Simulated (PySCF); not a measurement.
# TeCl: basis, grid and Hamiltonian

The method stays; parts of the set-up, such as the basis or the Hamiltonian, are changed.

Method: each script names its method and basis; program: PySCF 2.14.0.

6 further runs of the same task are left out: 1 for a known fault of the program, 4 that didn't finish, 1 set aside as unsound or not needed.

### 1 The starting structure

TeCl: 2 atoms, charge 0, spin multiplicity 2.

Bond lengths: Te1–Cl2 2.290 Å.

### 2 The run that the others are compared with

input.py reads:

```python
from pyscf import gto, dft
from pyscf.geomopt.geometric_solver import optimize

mol = gto.M(
    atom='Te 0 0 0; Cl 0 0 2.29',
    basis='crenbl',
    ecp={'Te': 'crenbl', 'Cl': 'crenbl'},
    charge=0,
    spin=1,
    verbose=4,
)
mf = dft.UKS(mol, xc='b3pw91')
mf.kernel()
mol_eq = optimize(mf, maxsteps=30)
print('optimised geometry (angstrom)')
print(mol_eq.tostring('raw'))
print('orbital energies (hartree):', [e[max(0, n-3):n+3].round(4) for e, n in zip(mf.mo_energy, mol.nelec)])
```

On the command line:

```console
$ python input.py
```

What it wrote:

```text
PySCF version 2.14.0

[INPUT] verbose = 4
[INPUT] num. atoms = 2
[INPUT] num. electrons = 23
[INPUT] charge = 0
[INPUT] spin (= nelec alpha-beta = 2S) = 1
[INPUT] symmetry False subgroup None
[INPUT] Mole.unit = angstrom
[INPUT] Symbol           X                Y                Z      unit          X                Y                Z       unit  Magmom
[INPUT]  1 Te     0.000000000000   0.000000000000   0.000000000000 AA    0.000000000000   0.000000000000   0.000000000000 Bohr   0.0
[INPUT]  2 Cl     0.000000000000   0.000000000000   2.290000000000 AA    0.000000000000   0.000000000000   4.327472825254 Bohr   0.0

nuclear repulsion = 25.8811561672664
number of shells = 18
number of NR pGTOs = 48
number of NR cGTOs = 48
basis = crenbl
ecp = {'Te': 'crenbl', 'Cl': 'crenbl'}

******** <class 'pyscf.dft.uks.UKS'> ********
method = UKS
initial guess = minao
damping factor = 0
level_shift factor = 0
DIIS = <class 'pyscf.scf.diis.CDIIS'>
diis_start_cycle = 1
diis_space = 8
diis_damp = 0
SCF conv_tol = 1e-09
SCF conv_tol_grad = None
SCF max_cycles = 50
direct_scf = True
direct_scf_tol = 1e-13
number electrons alpha = 12  beta = 11
XC library pyscf.dft.libxc version 7.0.0
    S. Lehtola, C. Steigemann, M. J.T. Oliveira, and M. A.L. Marques.,  SoftwareX 7, 1–5 (2018)
XC functionals = b3pw91
    A. D. Becke.,  J. Chem. Phys. 98, 5648 (1993)
radial grids:
    Treutler-Ahlrichs [JCP 102, 346 (1995); DOI:10.1063/1.469408] (M4) radial grids

becke partition: Becke, JCP 88, 2547 (1988); DOI:10.1063/1.454033
pruning grids: <function nwchem_prune>
grids dens level: 3
symmetrized grids: False
atomic radii adjust function: <function treutler_atomic_radii_adjust>
small_rho_cutoff = 0
Set gradient conv threshold to 3.16228e-05
tot grids = 40840
init E= -87.2991147950771
[... the frontier-level lines of each cycle are left out ...]

cycle= 1 E= -110.315081989471  delta_E=  -23  |g|= 1.65  |ddm|= 5.06
cycle= 2 E= -110.550861613929  delta_E= -0.236  |g|= 1.24  |ddm|= 12.6
cycle= 3 E= -111.23536287393  delta_E= -0.685  |g|= 0.22  |ddm|= 5.47
cycle= 4 E= -111.256817075209  delta_E= -0.0215  |g|= 0.119  |ddm|= 0.519
cycle= 5 E= -111.266739926733  delta_E= -0.00992  |g|= 0.0102  |ddm|= 0.219
cycle= 6 E= -111.266873166868  delta_E= -0.000133  |g|= 0.00445  |ddm|= 0.0725
cycle= 7 E= -111.266891672738  delta_E= -1.85e-05  |g|= 0.00107  |ddm|= 0.0148
cycle= 8 E= -111.266892789902  delta_E= -1.12e-06  |g|= 0.000227  |ddm|= 0.00456
cycle= 9 E= -111.266892871708  delta_E= -8.18e-08  |g|= 4.55e-05  |ddm|= 0.000971
cycle= 10 E= -111.266892876336  delta_E= -4.63e-09  |g|= 5.65e-06  |ddm|= 0.000257
cycle= 11 E= -111.266892876442  delta_E= -1.06e-10  |g|= 9.69e-07  |ddm|= 4.86e-05
Extra cycle  E= -111.266892876444  delta_E= -1.73e-12  |g|= 6.05e-07  |ddm|= 6.47e-06
converged SCF energy = -111.266892876444  <S^2> = 0.75134229  2S+1 = 2.0013418
Create scanner for <class 'pyscf.grad.uks.Gradients'>
Create scanner for <class 'pyscf.dft.uks.UKS'>
input.py

Current date and time:

#|     Arguments passed to driver run_optimizer():      |#
logIni                    <dir>
maxiter                   30
----------------------------------------------------------
Custom engine selected.
Bonds will be generated from interatomic distances less than 1.20 times sum of covalent radii
6 internal coordinates being used (instead of 6 Cartesians)
Internal coordinate system (atoms numbered from 1):
Distance 1-2
Translation-X 1-2
Translation-Y 1-2
Translation-Z 1-2
Rotation-A 1-2
Rotation-B 1-2
Rotation-C 1-2
> ===== Optimization Info: ====
> Job type: Energy minimization
> Maximum number of optimization cycles: 30
> Initial / maximum trust radius (Angstrom): 0.100 / 0.300
> Convergence Criteria:
> Will converge when all 5 criteria are reached:
>  |Delta-E| < 1.00e-06
>  RMS-Grad  < 3.00e-04
>  Max-Grad  < 4.50e-04
>  RMS-Disp  < 1.20e-03
>  Max-Disp  < 1.80e-03
> === End Optimization Info ===

Geometry optimization cycle 1
Cartesian coordinates (Angstrom)
 Atom        New coordinates             dX        dY        dZ
  Te   0.000000   0.000000   0.000000    0.000000  0.000000  0.000000
  Cl   0.000000   0.000000   2.290000    0.000000  0.000000  0.000000

WARN: Mole.unit (angstrom) is changed to Bohr

New geometry
   1 Te     0.000000000000   0.000000000000   0.000000000000 AA    0.000000000000   0.000000000000   0.000000000000 Bohr
   2 Cl     0.000000000000   0.000000000000   2.290000000000 AA    0.000000000000   0.000000000000   4.327472825254 Bohr

******** <class 'pyscf.scf.hf.UKS_Scanner'> ********
method = UKS_Scanner
initial guess = minao
damping factor = 0
level_shift factor = 0
DIIS = <class 'pyscf.scf.diis.CDIIS'>
diis_start_cycle = 1
diis_space = 8
diis_damp = 0
SCF conv_tol = 1e-09
SCF conv_tol_grad = None
SCF max_cycles = 50
direct_scf = True
direct_scf_tol = 1e-13
number electrons alpha = 12  beta = 11
XC library pyscf.dft.libxc version 7.0.0
    S. Lehtola, C. Steigemann, M. J.T. Oliveira, and M. A.L. Marques.,  SoftwareX 7, 1–5 (2018)
XC functionals = b3pw91
    A. D. Becke.,  J. Chem. Phys. 98, 5648 (1993)
radial grids:
    Treutler-Ahlrichs [JCP 102, 346 (1995); DOI:10.1063/1.469408] (M4) radial grids

becke partition: Becke, JCP 88, 2547 (1988); DOI:10.1063/1.454033
pruning grids: <function nwchem_prune>
grids dens level: 3
symmetrized grids: False
atomic radii adjust function: <function treutler_atomic_radii_adjust>
small_rho_cutoff = 0
Set gradient conv threshold to 3.16228e-05
tot grids = 40840
init E= -111.266892876444
cycle= 1 E= -111.266892876444  delta_E= -1.71e-13  |g|= 6.19e-07  |ddm|= 2.74e-06
Extra cycle  E= -111.266892876444  delta_E= 2.56e-13  |g|= 8.47e-07  |ddm|= 2.73e-06
converged SCF energy = -111.266892876444  <S^2> = 0.75134231  2S+1 = 2.0013419

******** <class 'pyscf.grad.rhf.Gradients_Scanner'> for <class 'pyscf.scf.hf.UKS_Scanner'> ********
unit = Eh/Bohr
grid_response = False
--------------- UKS_Scanner gradients ---------------
         x                y                z
0 Te    -0.0000000000    -0.0000000000     0.0498168003
1 Cl     0.0000000000     0.0000000000    -0.0498144268
----------------------------------------------
cycle 1: E = -111.266892876  dE = -111.267  norm(grad) = 0.0704499
Step    0 : Gradient = 4.982e-02/4.982e-02 (rms/max) Energy = -111.2668928764
Hessian Eigenvalues: 5.00000e-02 5.00000e-02 5.00000e-02 ... 5.00000e-02 5.00000e-02 1.50324e-01

Geometry optimization cycle 2
Cartesian coordinates (Angstrom)
 Atom        New coordinates             dX        dY        dZ
  Te   0.000000   0.000000  -0.087707    0.000000  0.000000 -0.087707
  Cl  -0.000000  -0.000000   2.377657   -0.000000 -0.000000  0.087657
New geometry
   1 Te     0.000000000000   0.000000000000  -0.087706806789 AA    0.000000000000   0.000000000000  -0.165741844090 Bohr
   2 Cl    -0.000000000000  -0.000000000000   2.377656566501 AA   -0.000000000000  -0.000000000000   4.493119728960 Bohr

******** <class 'pyscf.scf.hf.UKS_Scanner'> ********
method = UKS_Scanner
initial guess = minao
damping factor = 0
level_shift factor = 0
DIIS = <class 'pyscf.scf.diis.CDIIS'>
diis_start_cycle = 1
diis_space = 8
diis_damp = 0
SCF conv_tol = 1e-09
SCF conv_tol_grad = None
SCF max_cycles = 50
direct_scf = True
direct_scf_tol = 1e-13
number electrons alpha = 12  beta = 11
XC library pyscf.dft.libxc version 7.0.0
    S. Lehtola, C. Steigemann, M. J.T. Oliveira, and M. A.L. Marques.,  SoftwareX 7, 1–5 (2018)
XC functionals = b3pw91
    A. D. Becke.,  J. Chem. Phys. 98, 5648 (1993)
radial grids:
    Treutler-Ahlrichs [JCP 102, 346 (1995); DOI:10.1063/1.469408] (M4) radial grids

becke partition: Becke, JCP 88, 2547 (1988); DOI:10.1063/1.454033
pruning grids: <function nwchem_prune>
grids dens level: 3
symmetrized grids: False
atomic radii adjust function: <function treutler_atomic_radii_adjust>
small_rho_cutoff = 0
Set gradient conv threshold to 3.16228e-05
tot grids = 40840
init E= -111.247722216546
cycle= 1 E= -111.273115542074  delta_E= -0.0254  |g|= 0.0369  |ddm|= 0.22
cycle= 2 E= -111.273075347153  delta_E= 4.02e-05  |g|= 0.0373  |ddm|= 0.147
cycle= 3 E= -111.273752024199  delta_E= -0.000677  |g|= 0.0104  |ddm|= 0.0797
cycle= 4 E= -111.273834502214  delta_E= -8.25e-05  |g|= 0.00125  |ddm|= 0.0253
cycle= 5 E= -111.273835966899  delta_E= -1.46e-06  |g|= 0.000214  |ddm|= 0.00503
cycle= 6 E= -111.273836057044  delta_E= -9.01e-08  |g|= 0.000103  |ddm|= 0.00111
cycle= 7 E= -111.273836089204  delta_E= -3.22e-08  |g|= 1.71e-05  |ddm|= 0.000587
cycle= 8 E= -111.273836090539  delta_E= -1.34e-09  |g|= 6.6e-06  |ddm|= 0.000149
cycle= 9 E= -111.273836090608  delta_E= -6.95e-11  |g|= 9.92e-07  |ddm|= 3.36e-05
Extra cycle  E= -111.273836090608  delta_E= 2.84e-13  |g|= 1.49e-06  |ddm|= 1.18e-05
converged SCF energy = -111.273836090608  <S^2> = 0.75180408  2S+1 = 2.0018033

******** <class 'pyscf.grad.rhf.Gradients_Scanner'> for <class 'pyscf.scf.hf.UKS_Scanner'> ********
unit = Eh/Bohr
grid_response = False
--------------- UKS_Scanner gradients ---------------
         x                y                z
0 Te     0.0000000000    -0.0000000000    -0.0021707656
1 Cl    -0.0000000000     0.0000000000     0.0021764564
----------------------------------------------
cycle 2: E = -111.273836091  dE = -0.00694321  norm(grad) = 0.00307395
Step    1 : Displace = 8.768e-02/8.768e-02 (rms/max) Trust = 1.000e-01 (=) Grad = 2.174e-03/2.176e-03 (rms/max) E (change) = -111.2738360906 (-6.943e-03) Quality = 0.841
Hessian Eigenvalues: 5.00000e-02 5.00000e-02 5.00000e-02 ... 5.00000e-02 5.00000e-02 1.56883e-01

Geometry optimization cycle 3
Cartesian coordinates (Angstrom)
 Atom        New coordinates             dX        dY        dZ
  Te  -0.000000   0.000000  -0.084099   -0.000000  0.000000  0.003608
  Cl   0.000000  -0.000000   2.373933    0.000000 -0.000000 -0.003724
New geometry
   1 Te    -0.000000000000   0.000000000000  -0.084098647913 AA   -0.000000000000   0.000000000000  -0.158923412002 Bohr
   2 Cl     0.000000000000  -0.000000000000   2.373932986403 AA    0.000000000000  -0.000000000000   4.486083182373 Bohr

******** <class 'pyscf.scf.hf.UKS_Scanner'> ********
method = UKS_Scanner
initial guess = minao
damping factor = 0
level_shift factor = 0
DIIS = <class 'pyscf.scf.diis.CDIIS'>
diis_start_cycle = 1
diis_space = 8
diis_damp = 0
SCF conv_tol = 1e-09
SCF conv_tol_grad = None
SCF max_cycles = 50
direct_scf = True
direct_scf_tol = 1e-13
number electrons alpha = 12  beta = 11
XC library pyscf.dft.libxc version 7.0.0
    S. Lehtola, C. Steigemann, M. J.T. Oliveira, and M. A.L. Marques.,  SoftwareX 7, 1–5 (2018)
XC functionals = b3pw91
    A. D. Becke.,  J. Chem. Phys. 98, 5648 (1993)
radial grids:
    Treutler-Ahlrichs [JCP 102, 346 (1995); DOI:10.1063/1.469408] (M4) radial grids

becke partition: Becke, JCP 88, 2547 (1988); DOI:10.1063/1.454033
pruning grids: <function nwchem_prune>
grids dens level: 3
symmetrized grids: False
atomic radii adjust function: <function treutler_atomic_radii_adjust>
small_rho_cutoff = 0
Set gradient conv threshold to 3.16228e-05
tot grids = 40840
init E= -111.275002699922
cycle= 1 E= -111.273854417356  delta_E= 0.00115  |g|= 0.0015  |ddm|= 0.00884
cycle= 2 E= -111.273854590143  delta_E= -1.73e-07  |g|= 0.0014  |ddm|= 0.00599
cycle= 3 E= -111.273855461603  delta_E= -8.71e-07  |g|= 0.000374  |ddm|= 0.00285
cycle= 4 E= -111.2738555707  delta_E= -1.09e-07  |g|= 5.32e-05  |ddm|= 0.00102
cycle= 5 E= -111.273855573401  delta_E= -2.7e-09  |g|= 8.74e-06  |ddm|= 0.000166
cycle= 6 E= -111.273855573611  delta_E= -2.1e-10  |g|= 4.56e-06  |ddm|= 4.2e-05
Extra cycle  E= -111.273855573647  delta_E= -3.6e-11  |g|= 4.31e-06  |ddm|= 1.88e-05
converged SCF energy = -111.273855573647  <S^2> = 0.75177385  2S+1 = 2.0017731

******** <class 'pyscf.grad.rhf.Gradients_Scanner'> for <class 'pyscf.scf.hf.UKS_Scanner'> ********
unit = Eh/Bohr
grid_response = False
--------------- UKS_Scanner gradients ---------------
         x                y                z
0 Te    -0.0000000000    -0.0000000000    -0.0006218934
1 Cl     0.0000000000     0.0000000000     0.0006276004
----------------------------------------------
cycle 3: E = -111.273855574  dE = -1.9483e-05  norm(grad) = 0.000883535
Step    2 : Displace = 3.666e-03/3.666e-03 (rms/max) Trust = 1.414e-01 (+) Grad = 6.248e-04/6.276e-04 (rms/max) E (change) = -111.2738555736 (-1.948e-05) Quality = 1.294
Hessian Eigenvalues: 4.99964e-02 5.00000e-02 5.00000e-02 ... 5.00000e-02 5.00000e-02 1.11797e-01

Geometry optimization cycle 4
Cartesian coordinates (Angstrom)
 Atom        New coordinates             dX        dY        dZ
  Te   0.000000   0.000000  -0.082704    0.000000  0.000000  0.001395
  Cl  -0.000000  -0.000000   2.372370   -0.000000 -0.000000 -0.001563
New geometry
   1 Te     0.000000000000   0.000000000000  -0.082703632847 AA    0.000000000000   0.000000000000  -0.156287215587 Bohr
   2 Cl    -0.000000000000  -0.000000000000   2.372370471637 AA   -0.000000000000  -0.000000000000   4.483130457400 Bohr

******** <class 'pyscf.scf.hf.UKS_Scanner'> ********
method = UKS_Scanner
initial guess = minao
damping factor = 0
level_shift factor = 0
DIIS = <class 'pyscf.scf.diis.CDIIS'>
diis_start_cycle = 1
diis_space = 8
diis_damp = 0
SCF conv_tol = 1e-09
SCF conv_tol_grad = None
SCF max_cycles = 50
direct_scf = True
direct_scf_tol = 1e-13
number electrons alpha = 12  beta = 11
XC library pyscf.dft.libxc version 7.0.0
    S. Lehtola, C. Steigemann, M. J.T. Oliveira, and M. A.L. Marques.,  SoftwareX 7, 1–5 (2018)
XC functionals = b3pw91
    A. D. Becke.,  J. Chem. Phys. 98, 5648 (1993)
radial grids:
    Treutler-Ahlrichs [JCP 102, 346 (1995); DOI:10.1063/1.469408] (M4) radial grids

becke partition: Becke, JCP 88, 2547 (1988); DOI:10.1063/1.454033
pruning grids: <function nwchem_prune>
grids dens level: 3
symmetrized grids: False
atomic radii adjust function: <function treutler_atomic_radii_adjust>
small_rho_cutoff = 0
Set gradient conv threshold to 3.16228e-05
tot grids = 40840
init E= -111.2743204881
cycle= 1 E= -111.27385711672  delta_E= 0.000463  |g|= 0.000609  |ddm|= 0.00357
cycle= 2 E= -111.273857139572  delta_E= -2.29e-08  |g|= 0.000577  |ddm|= 0.00242
cycle= 3 E= -111.273857289318  delta_E= -1.5e-07  |g|= 0.000154  |ddm|= 0.00117
cycle= 4 E= -111.273857307754  delta_E= -1.84e-08  |g|= 2.1e-05  |ddm|= 0.000417
cycle= 5 E= -111.273857308185  delta_E= -4.3e-10  |g|= 3.61e-06  |ddm|= 6.73e-05
Extra cycle  E= -111.27385730822  delta_E= -3.57e-11  |g|= 1.84e-06  |ddm|= 1.92e-05
converged SCF energy = -111.27385730822  <S^2> = 0.75176169  2S+1 = 2.0017609

******** <class 'pyscf.grad.rhf.Gradients_Scanner'> for <class 'pyscf.scf.hf.UKS_Scanner'> ********
unit = Eh/Bohr
grid_response = False
--------------- UKS_Scanner gradients ---------------
         x                y                z
0 Te    -0.0000000000     0.0000000000     0.0000151445
1 Cl     0.0000000000    -0.0000000000    -0.0000094195
----------------------------------------------
cycle 4: E = -111.273857308  dE = -1.73457e-06  norm(grad) = 1.78349e-05
Step    3 : Displace = 1.479e-03/1.479e-03 (rms/max) Trust = 2.000e-01 (+) Grad = 1.261e-05/1.514e-05 (rms/max) E (change) = -111.2738573082 (-1.735e-06) Quality = 0.993
Hessian Eigenvalues: 4.99582e-02 5.00000e-02 5.00000e-02 ... 5.00000e-02 5.00000e-02 1.14052e-01

Geometry optimization cycle 5
Cartesian coordinates (Angstrom)
 Atom        New coordinates             dX        dY        dZ
  Te   0.000000   0.000000  -0.082791    0.000000 -0.000000 -0.000087
  Cl  -0.000000  -0.000000   2.372340   -0.000000  0.000000 -0.000031
New geometry
   1 Te     0.000000000000   0.000000000000  -0.082790773755 AA    0.000000000000   0.000000000000  -0.156451888039 Bohr
   2 Cl    -0.000000000000  -0.000000000000   2.372339597928 AA   -0.000000000000  -0.000000000000   4.483072114545 Bohr

******** <class 'pyscf.scf.hf.UKS_Scanner'> ********
method = UKS_Scanner
initial guess = minao
damping factor = 0
level_shift factor = 0
DIIS = <class 'pyscf.scf.diis.CDIIS'>
diis_start_cycle = 1
diis_space = 8
diis_damp = 0
SCF conv_tol = 1e-09
SCF conv_tol_grad = None
SCF max_cycles = 50
direct_scf = True
direct_scf_tol = 1e-13
number electrons alpha = 12  beta = 11
XC library pyscf.dft.libxc version 7.0.0
    S. Lehtola, C. Steigemann, M. J.T. Oliveira, and M. A.L. Marques.,  SoftwareX 7, 1–5 (2018)
XC functionals = b3pw91
    A. D. Becke.,  J. Chem. Phys. 98, 5648 (1993)
radial grids:
    Treutler-Ahlrichs [JCP 102, 346 (1995); DOI:10.1063/1.469408] (M4) radial grids

becke partition: Becke, JCP 88, 2547 (1988); DOI:10.1063/1.454033
pruning grids: <function nwchem_prune>
grids dens level: 3
symmetrized grids: False
atomic radii adjust function: <function treutler_atomic_radii_adjust>
small_rho_cutoff = 0
Set gradient conv threshold to 3.16228e-05
tot grids = 40840
init E= -111.273848504869
cycle= 1 E= -111.273857308458  delta_E= -8.8e-06  |g|= 1.11e-05  |ddm|= 7.23e-05
cycle= 2 E= -111.273857308479  delta_E= -2.08e-11  |g|= 9.67e-06  |ddm|= 4.64e-05
Extra cycle  E= -111.273857308452  delta_E= 2.71e-11  |g|= 1.07e-05  |ddm|= 3.73e-05
converged SCF energy = -111.273857308452  <S^2> = 0.75176141  2S+1 = 2.0017606

******** <class 'pyscf.grad.rhf.Gradients_Scanner'> for <class 'pyscf.scf.hf.UKS_Scanner'> ********
unit = Eh/Bohr
grid_response = False
--------------- UKS_Scanner gradients ---------------
         x                y                z
0 Te    -0.0000000000    -0.0000000000     0.0000037032
1 Cl     0.0000000000     0.0000000000     0.0000020214
----------------------------------------------
cycle 5: E = -111.273857308  dE = -2.31381e-10  norm(grad) = 4.21898e-06
Step    4 : Displace = 2.813e-05/2.813e-05 (rms/max) Trust = 2.828e-01 (+) Grad = 2.983e-06/3.703e-06 (rms/max) E (change) = -111.2738573085 (-2.314e-10) Quality = 0.238
Hessian Eigenvalues: 4.99582e-02 5.00000e-02 5.00000e-02 ... 5.00000e-02 5.00000e-02 1.14052e-01
Converged! =D

    #| If this code has benefited your research, please support us by citing: |#
    #| Wang, L.-P.; Song, C.C. (2016) "Geometry optimization made simple with |#
    #| translation and rotation coordinates", J. Chem, Phys. 144, 214108.     |#
    #|                                     |#
optimised geometry (angstrom)
Te          0.00000000        0.00000000       -0.08279077
Cl         -0.00000000       -0.00000000        2.37233960
orbital energies (hartree): [array([-0.3592, -0.2667, -0.2338, -0.1004,  0.334 ,  0.3508]), array([-0.3563, -0.3528, -0.2232, -0.1676, -0.0886,  0.3422])]
```

It took 14 s on 1 thread, shared host.

Base result: at the starting geometry E(SCF) = -111.266893 Eh, 11 cycles, ⟨S²⟩ = 0.751, optimised bond 2.455 Å in 5 steps; the optimisation lowers the energy by 0.190 eV.

Along the way:

```csv
step,energy from step 1 (hartree)
1,0.000000
2,-0.006943
3,-0.006963
4,-0.006964
5,-0.006964
```

The bond:

```csv
bond,before (Å),after (Å),change (Å)
Te1–Cl2,2.290,2.455,+0.165
```

(Part 1 of 4 ends here.)
